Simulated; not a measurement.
# AsH (triplet): from Hartree-Fock to the top rungs at distance As1–H2 = 1.682 Å, cc-pVTZ, part 2 of 2

Gaussian basis; cc-pVTZ, core rule «outside noble gas», up to 14 orbitals frozen.

**10. CASSCF and MRCISD+Q, 4 electrons in 4 orbitals**

The input, in.yaml:

```yaml
crystal:
  periodic: [false, false, false]
  atoms:
    - {symbol: As, position_ang: [0.000000, 0.000000, 0.000000]}
    - {symbol: H, position_ang: [0.000000, 0.000000, 1.682000]}
basis:
  gaussian: {orbitals: cc-pVTZ}
magnetization: {spin_polarized: false, initial_magnetization: 2}
correlation: {method: fic_mrcisd_q, electrons: outside_noble_gas, active_space: {window: {electrons: 4, orbitals: 4}}}
```

Launch:

```console
> dft run in.yaml --threads 1 --pin off --events-out ev --progress --plain --max-ram 4096MiB --backend cpu
```

Log, cut to the lines that bear on the results:

```text
Functional definition: HF
  name "HF"
  cite "Fock, Z. Phys. 61, 126 (1930) doi:10.1007/BF01340294"
  parent pbe
[...]
361 factors; integrals over basis functions are off by at most 1.0e-3 eV
[...]
mean field -60811.82766661 eV, -2234.7934470108 hartree, gradient 2.9e-6 eV, S^2 2.000000; 0 other end points of the search recorded, 0 dependent functions left out
reference -60811.82766661 eV, -2234.7934470108 hartree; 18, 16 occupied and 39, 41 virtual orbitals, 361 factors
state -60812.40887666 eV, -2234.8148060860 hartree
contracted CI cycle   1: correlation 0.00000000 eV, 0.0000000000 hartree, residual 1.28e1 eV
contracted CI cycle   2: correlation -2.66243882 eV, -0.0978428221 hartree, residual 2.16e0 eV
contracted CI cycle   3: correlation -2.74459313 eV, -0.1008619370 hartree, residual 5.95e-1 eV
contracted CI cycle   4: correlation -2.75061911 eV, -0.1010833879 hartree, residual 1.85e-1 eV
contracted CI cycle   5: correlation -2.75118545 eV, -0.1011042004 hartree, residual 6.02e-2 eV
contracted CI cycle   6: correlation -2.75124512 eV, -0.1011063934 hartree, residual 2.04e-2 eV
contracted CI cycle   7: correlation -2.75125123 eV, -0.1011066178 hartree, residual 6.55e-3 eV
contracted CI cycle   8: correlation -2.75125190 eV, -0.1011066426 hartree, residual 1.94e-3 eV
contracted CI cycle   9: correlation -2.75125197 eV, -0.1011066449 hartree, residual 5.56e-4 eV
state -60812.40887666 eV, -2234.8148060860 hartree; corrected -60815.32638947 eV, -2234.9220227044 hartree
Total energy: -60815.32638947 eV, -2234.9220227044 hartree
```

Run time: 1 s. Hardware: 1 thread of AMD EPYC 7R13, shared host.

From the report: 10 determinants; active occupations 1.95, 1.00, 1.00, 0.05.

**11. CASSCF and NEVPT2, 4 electrons in 4 orbitals**

Edit in.yaml of step 10 so:

```diff
@@ -8,2 +8,2 @@
 magnetization: {spin_polarized: false, initial_magnetization: 2}
-correlation: {method: fic_mrcisd_q, electrons: outside_noble_gas, active_space: {window: {electrons: 4, orbitals: 4}}}
+correlation: {method: sc_nevpt2, electrons: outside_noble_gas, active_space: {window: {electrons: 4, orbitals: 4}}}
```

Same command.

Log:

```text
Functional definition: HF
  name "HF"
  cite "Fock, Z. Phys. 61, 126 (1930) doi:10.1007/BF01340294"
  parent pbe
  exchange = exact_x
  correlation = 0
361 factors; integrals over basis functions are off by at most 1.0e-3 eV
mean field evaluation 1: about -60811.5443 eV, gradient 5.4e0 eV
mean field evaluation 2: about -60811.5439 eV, gradient 5.4e0 eV
mean field evaluation 4: about -60811.8252 eV, gradient 9.0e-1 eV
mean field evaluation 8: about -60811.8277 eV, gradient 3.5e-4 eV
mean field -60811.82766661 eV, -2234.7934470108 hartree, gradient 2.9e-6 eV, S^2 2.000000; 0 other end points of the search recorded, 0 dependent functions left out
reference -60811.82766661 eV, -2234.7934470108 hartree; 18, 16 occupied and 39, 41 virtual orbitals, 361 factors
state -60812.40887666 eV, -2234.8148060860 hartree
state -60812.40887666 eV, -2234.8148060860 hartree; corrected -60814.72804978 eV, -2234.9000341261 hartree
Total energy: -60814.72804978 eV, -2234.9000341261 hartree
```

It took 0.72 s on 1 thread of AMD EPYC 7R13, shared host.

From the report: 10 determinants; active occupations 1.95, 1.00, 1.00, 0.05.

**12. CASSCF and MRCISD+Q, 6 electrons in 5 orbitals**

The input, in.yaml:

```yaml
crystal:
  periodic: [false, false, false]
  atoms:
    - {symbol: As, position_ang: [0.000000, 0.000000, 0.000000]}
    - {symbol: H, position_ang: [0.000000, 0.000000, 1.682000]}
basis:
  gaussian: {orbitals: cc-pVTZ}
magnetization: {spin_polarized: false, initial_magnetization: 2}
correlation: {method: fic_mrcisd_q, electrons: outside_noble_gas, active_space: {window: {electrons: 6, orbitals: 5}, shells: [{species: As, l: s, shell: 4}, {species: As, l: p, shell: 4}, {species: H, l: s, shell: 1}]}}
```

The command is unchanged.

Log, cut to the lines that bear on the results:

```text
Functional definition: HF
  name "HF"
  cite "Fock, Z. Phys. 61, 126 (1930) doi:10.1007/BF01340294"
  parent pbe
[...]
596 factors; integrals over basis functions are off by at most 2.2e-7 eV
[...]
mean field -60811.82767063 eV, -2234.7934471585 hartree, gradient 2.1e-6 eV, S^2 2.000000; 0 other end points of the search recorded, 0 dependent functions left out
reference -60811.82767063 eV, -2234.7934471585 hartree; 18, 16 occupied and 39, 41 virtual orbitals, 596 factors
state -60812.47131329 eV, -2234.8171005900 hartree
contracted CI cycle   1: correlation 0.00000000 eV, 0.0000000000 hartree, residual 1.28e1 eV
contracted CI cycle   2: correlation -2.61453403 eV, -0.0960823533 hartree, residual 2.24e0 eV
contracted CI cycle   3: correlation -2.69569199 eV, -0.0990648534 hartree, residual 5.13e-1 eV
contracted CI cycle   4: correlation -2.69930619 eV, -0.0991976728 hartree, residual 1.31e-1 eV
contracted CI cycle   5: correlation -2.69952722 eV, -0.0992057954 hartree, residual 3.13e-2 eV
contracted CI cycle   6: correlation -2.69954074 eV, -0.0992062925 hartree, residual 7.86e-3 eV
contracted CI cycle   7: correlation -2.69954157 eV, -0.0992063227 hartree, residual 1.79e-3 eV
contracted CI cycle   8: correlation -2.69954161 eV, -0.0992063243 hartree, residual 4.29e-4 eV
state -60812.47131329 eV, -2234.8171005900 hartree; corrected -60815.32739634 eV, -2234.9220597059 hartree
Total energy: -60815.32739634 eV, -2234.9220597059 hartree
Checks for a lower state left out: starts, orbital_swaps
```

It took 1.1 s on 1 thread of AMD EPYC 7R13, shared host.

From the report: 24 determinants; active occupations 2.00, 1.95, 1.00, 1.00, 0.05.

**13. CASSCF and NEVPT2, 6 electrons in 5 orbitals**

The input, in.yaml:

```yaml
crystal:
  periodic: [false, false, false]
  atoms:
    - {symbol: As, position_ang: [0.000000, 0.000000, 0.000000]}
    - {symbol: H, position_ang: [0.000000, 0.000000, 1.682000]}
basis:
  gaussian: {orbitals: cc-pVTZ}
magnetization: {spin_polarized: false, initial_magnetization: 2}
correlation: {method: sc_nevpt2, electrons: outside_noble_gas, active_space: {window: {electrons: 6, orbitals: 5}, shells: [{species: As, l: s, shell: 4}, {species: As, l: p, shell: 4}, {species: H, l: s, shell: 1}]}}
```

The command is unchanged.

Log:

```text
Functional definition: HF
  name "HF"
  cite "Fock, Z. Phys. 61, 126 (1930) doi:10.1007/BF01340294"
  parent pbe
  exchange = exact_x
  correlation = 0
596 factors; integrals over basis functions are off by at most 2.2e-7 eV
mean field evaluation 1: about -60811.5435 eV, gradient 5.4e0 eV
mean field evaluation 2: about -60811.5444 eV, gradient 5.4e0 eV
mean field evaluation 4: about -60811.8251 eV, gradient 9.0e-1 eV
mean field evaluation 8: about -60811.8277 eV, gradient 4.4e-4 eV
mean field -60811.82767063 eV, -2234.7934471585 hartree, gradient 2.1e-6 eV, S^2 2.000000; 0 other end points of the search recorded, 0 dependent functions left out
reference -60811.82767063 eV, -2234.7934471585 hartree; 18, 16 occupied and 39, 41 virtual orbitals, 596 factors
state -60812.47131329 eV, -2234.8171005900 hartree
state -60812.47131329 eV, -2234.8171005900 hartree; corrected -60814.69573884 eV, -2234.8988467210 hartree
Total energy: -60814.69573884 eV, -2234.8988467210 hartree
Checks for a lower state left out: starts, orbital_swaps
```

It took 0.87 s on 1 thread of AMD EPYC 7R13, shared host.

From the report: 24 determinants; active occupations 2.00, 1.95, 1.00, 1.00, 0.05.

**14. Full CI**

The input, in.yaml:

```yaml
crystal:
  periodic: [false, false, false]
  atoms:
    - {symbol: As, position_ang: [0.000000, 0.000000, 0.000000]}
    - {symbol: H, position_ang: [0.000000, 0.000000, 1.682000]}
basis:
  gaussian: {orbitals: cc-pVTZ}
magnetization: {spin_polarized: false, initial_magnetization: 2}
correlation: {method: fci, electrons: outside_noble_gas}
```

Launch:

```console
> dft run in.yaml --threads 2 --pin off --events-out ev --progress --plain --max-ram 24576MiB --backend cuda --devices 0, --max-vram 18GiB
```

Log:

```text
Functional definition: HF
  name "HF"
  cite "Fock, Z. Phys. 61, 126 (1930) doi:10.1007/BF01340294"
  parent pbe
  exchange = exact_x
  correlation = 0
596 factors; integrals over basis functions are off by at most 2.2e-7 eV
mean field evaluation 1: about -60811.5435 eV, gradient 5.4e0 eV
mean field evaluation 2: about -60811.5444 eV, gradient 5.4e0 eV
mean field evaluation 4: about -60811.8248 eV, gradient 9.0e-1 eV
mean field evaluation 8: about -60811.8277 eV, gradient 4.4e-4 eV
mean field -60811.82767063 eV, -2234.7934471585 hartree, gradient 2.1e-6 eV, S^2 2.000000; 0 other end points of the search recorded, 0 dependent functions left out
mean field evaluation 16: about -60811.9923 eV, gradient 2.5e-1 eV
14 core orbitals not correlated: weight in the atoms' cores, before any rotation towards them, 1.000 or more for the frozen orbitals, at most 0.000 for the correlated occupied ones
reference -60811.82767063 eV, -2234.7934471585 hartree; 4, 2 occupied and 39, 41 virtual orbitals, 596 factors
state -60815.33693747 eV, -2234.9224103361 hartree
Total energy: -60815.33693747 eV, -2234.9224103361 hartree
```

Wall time 26 s (1 × H100 (card shared with other runs) with 2 threads of AMD EPYC 7R13, shared host); peak host memory 0.82 GiB.

From the report: 38,045,928 determinants, symmetry A2.

**15. How many determinants matter**

Natural occupations of the FCI state about the gap (report; correlated orbitals 1 to 10): 1.951, 1.920, 0.988, 0.988, 0.056, 0.013, 0.013, 0.013, 0.013, 0.011. The count of effectively unpaired electrons, Σ n²(2 − n)², is 2.05; a single determinant of this spin has 2.

**16. Misses and costs**

The yardstick is full CI for this spin, exact in this basis with these frozen cores. Rows without a time are mean-field rows or come out of runs for another level: lower rungs of the coupled-cluster runs, CASSCF and MRCISD of the multireference runs, or the Hartree-Fock search. The times of RCCSD(T), UCCSD(T) include forces.

Differences are taken before rounding.

| method | energy from the lowest ROHF (kJ/mol) | from FCI (kJ/mol) | time |
| --- | --- | --- | --- |
| ROHF | 0.0 | +338.6 |  |
| UHF | -16.0 | +322.6 |  |
| RMP2 | -271.2 | +67.4 |  |
| UMP2 | -270.0 | +68.6 |  |
| CISD | -317.6 | +21.0 | 0.87 s |
| RCCSD | -325.5 | +13.1 |  |
| UCCSD | -326.9 | +11.7 |  |
| RCCSD(T) | -336.3 | +2.3 | 2 s |
| UCCSD(T) | -337.2 | +1.4 | 1.8 s |
| BCCD(T) | -336.3 | +2.3 | 1.1 s |
| RCCSDT | -338.3 | +0.3 |  |
| UCCSDT | -339.3 | -0.7 |  |
| RCCSDT(Q) | -338.6 | 0.0 | 12 s |
| UCCSDT(Q) | -339.5 | -0.9 | 10 s |
| RCCSDTQ | -338.6 | 0.0 | 12 s (GPU) |
| CASSCF pair | -56.1 | +282.5 |  |
| NEVPT2 pair | -279.8 | +58.7 | 0.72 s |
| MRCISD pair | -321.5 | +17.1 |  |
| MRCISD+Q pair | -337.6 | +1.0 | 1 s |
| CASSCF valence | -62.1 | +276.5 |  |
| NEVPT2 valence | -276.7 | +61.9 | 0.87 s |
| MRCISD valence | -322.6 | +16.0 |  |
| MRCISD+Q valence | -337.7 | +0.9 | 1.1 s |
| FCI | -338.6 | 0 | 26 s (GPU) |

Some runs used a GPU and others CPU threads alone; cost is compared among the CPU runs only.

Among the levels timed on like hardware, those that no quicker one beats, quickest first: NEVPT2 pair (0.72 s, +58.7 kJ/mol); CISD (0.87 s, +21.0 kJ/mol); MRCISD+Q pair (1 s, +1.0 kJ/mol); MRCISD+Q valence (1.1 s, +0.9 kJ/mol); RCCSDT(Q) (12 s, 0.0 kJ/mol).

**17. Results**

This closing draws on all 2 parts.

| quantity | value |
| --- | --- |
| FCI from the ROHF energy | -3.5093 eV |
| RMP2 from FCI | +67.4 kJ/mol |
| UMP2 from FCI | +68.6 kJ/mol |
| RCCSD from FCI | +13.1 kJ/mol |
| RCCSD(T) from FCI | +2.3 kJ/mol |
| UCCSD(T) from FCI | +1.4 kJ/mol |
| RCCSDT(Q) from FCI | 0.0 kJ/mol |
| UCCSDT(Q) from FCI | -0.9 kJ/mol |
| NEVPT2 pair from FCI | +58.7 kJ/mol |
| MRCISD+Q pair from FCI | +1.0 kJ/mol |
| NEVPT2 valence from FCI | +61.9 kJ/mol |
| levels within 1 kcal/mol (43 meV) | RCCSD(T), UCCSD(T), BCCD(T), RCCSDT, UCCSDT, RCCSDT(Q), UCCSDT(Q), RCCSDTQ, MRCISD+Q pair, MRCISD+Q valence |
| T1 diagnostic | 0.021 |
| effectively unpaired electrons | 2.05 |

**Reading.** RCCSD(T) lands +2.3 kJ/mol from the yardstick (0.7 % of the correlation energy). UCCSDT, UCCSDT(Q) fall below full CI: unrestricted runs freeze a spin-polarised core, another one than full CI's, and coupled cluster isn't variational. One determinant dominates. Of the multireference levels listed MRCISD+Q valence comes nearest in total energy (+0.9 kJ/mol), which doesn't show that its space is the better one. These misses are within one basis, not against nature; the frozen cores of restricted and unrestricted runs differ, which can shift their rows.

Levels on UHF freeze UHF's core orbitals, full CI those of ROHF, so the U rows can settle a little off it for that reason alone.

With open shells the CI space here admits some higher excitations, so it is larger than plain CISD.

For cost: RCCSDT(Q) gets within 0.0 kJ/mol in 12 s; the quickest level in the cost chart, NEVPT2 pair, takes 0.72 s and misses by 58.7 kJ/mol.
